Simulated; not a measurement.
Relaxation of a periodic cell of 25 atoms, Si8BO16 (host SiO2, host structure P1, interstitial B), to a largest force component of 0.08 eV/Å in at most 25 steps.

These are results of DFT PBE, scalar-relativistic, plane waves, PAW, not measurements. Settings: accuracy low, PAW set soft_1, cutoff 420 eV, k mesh 1x1x1, fermi-dirac smearing 0.02 eV, spin collinear.

```xyz
25
Lattice="-3.0730 3.5376 6.0459 3.3790 -3.2603 6.0459 3.2384 6.7979 0.0000" Properties=species:S:1:pos:R:3
Si 0.738 0.404 5.173
Si -0.337 1.074 2.602
Si -1.523 2.149 5.071
Si -0.950 4.666 6.824
O 1.276 -0.866 6.023
O -0.978 2.251 3.533
O -0.555 1.105 5.867
O -1.518 3.608 5.752
O 0.885 1.651 1.698
O 0.236 3.993 7.728
O 0.278 -0.013 3.657
O 1.835 1.566 5.062
Si 2.510 3.942 11.219
Si 1.435 4.612 8.648
Si 3.322 2.149 5.071
Si 3.895 4.666 6.824
O -0.330 5.931 6.023
O 3.867 2.251 3.533
O 4.290 1.105 5.867
O 3.327 3.608 5.752
O 2.658 5.188 7.744
O 5.081 3.993 7.728
O 2.050 3.525 9.703
O 0.228 8.364 5.062
B 0.999 4.494 2.882
```

Problem. Where does it end, and by what steps?

Solution. The forces met the threshold. Limits of this set-up: coarse k mesh, low accuracy level. After 24 steps the energy has fallen by 2.854 eV; B25 moved furthest, 2.38 Å. Parted: Si14–O23 (1.64 → 2.92 Å). Joined: Si14–B25 (4.49 → 2.00 Å), O23–B25 (3.36 → 1.33 Å).

| step | energy less start (eV) | largest force component (eV/Å) | accepted |
| --- | --- | --- | --- |
| 0 | 0.0000 | 0.593 | yes |
| 1 | -0.0808 | 0.438 | yes |
| 2 | -0.1576 | 0.132 | yes |
| 3 | -0.2021 | 0.148 | yes |
| 4 | -0.2440 | 0.129 | yes |
| 5 | -0.2803 | 0.184 | yes |
| 6 | -0.3013 | 0.261 | yes |
| 7 | -0.3291 | 0.279 | yes |
| 8 | -0.3484 | 0.277 | yes |
| 9 | -0.3636 | 0.251 | yes |
| 10 | -0.3884 | 0.279 | yes |
| 11 | -0.4299 | 0.218 | yes |
| 12 | -0.5002 | 0.429 | yes |
| 13 | -0.5625 | 0.301 | yes |
| 14 | -0.6029 | 1.326 | yes |
| 15 | -0.7760 | 1.000 | yes |
| 16 | -0.9864 | 0.925 | yes |
| 17 | -1.3513 | 1.226 | yes |
| 18 | -1.4357 | 2.758 | yes |
| 19 | -2.1932 | 1.686 | yes |
| 20 | -2.5424 | 0.925 | yes |
| 21 | -2.7853 | 0.422 | yes |
| 22 | -2.8394 | 0.246 | yes |
| 23 | -2.8513 | 0.165 | yes |
| 24 | -2.8538 | 0.028 | yes |

```xyz
25
Lattice="-3.0730 3.5376 6.0459 3.3790 -3.2603 6.0459 3.2384 6.7979 0.0000" Properties=species:S:1:pos:R:3
Si 0.801 0.429 5.034
Si -0.624 1.049 2.627
Si -1.390 2.315 5.184
Si -1.064 4.683 7.031
O 1.242 -0.876 5.886
O -1.253 2.255 3.549
O -0.207 1.414 5.868
O -1.360 3.869 5.647
O 0.610 1.535 1.700
O -0.013 3.776 7.887
O -0.004 -0.055 3.675
O 2.076 1.350 4.633
Si 2.869 3.912 11.660
Si 1.483 4.304 8.327
Si 3.583 1.931 4.783
Si 3.826 4.566 6.518
O -0.290 6.099 6.794
O 4.302 2.013 3.331
O 4.394 0.850 5.700
O 3.658 3.418 5.399
O 2.351 4.944 7.085
O 4.805 4.009 7.713
O 3.227 3.023 10.288
O 0.431 8.478 5.677
B -0.731 6.126 3.053
```

The run took 4.2 min on 1 thread of Intel(R) Xeon(R) Platinum 8375C CPU @ 2.90GHz (Ice Lake), with other jobs on the host, peak memory 0.6 GiB.
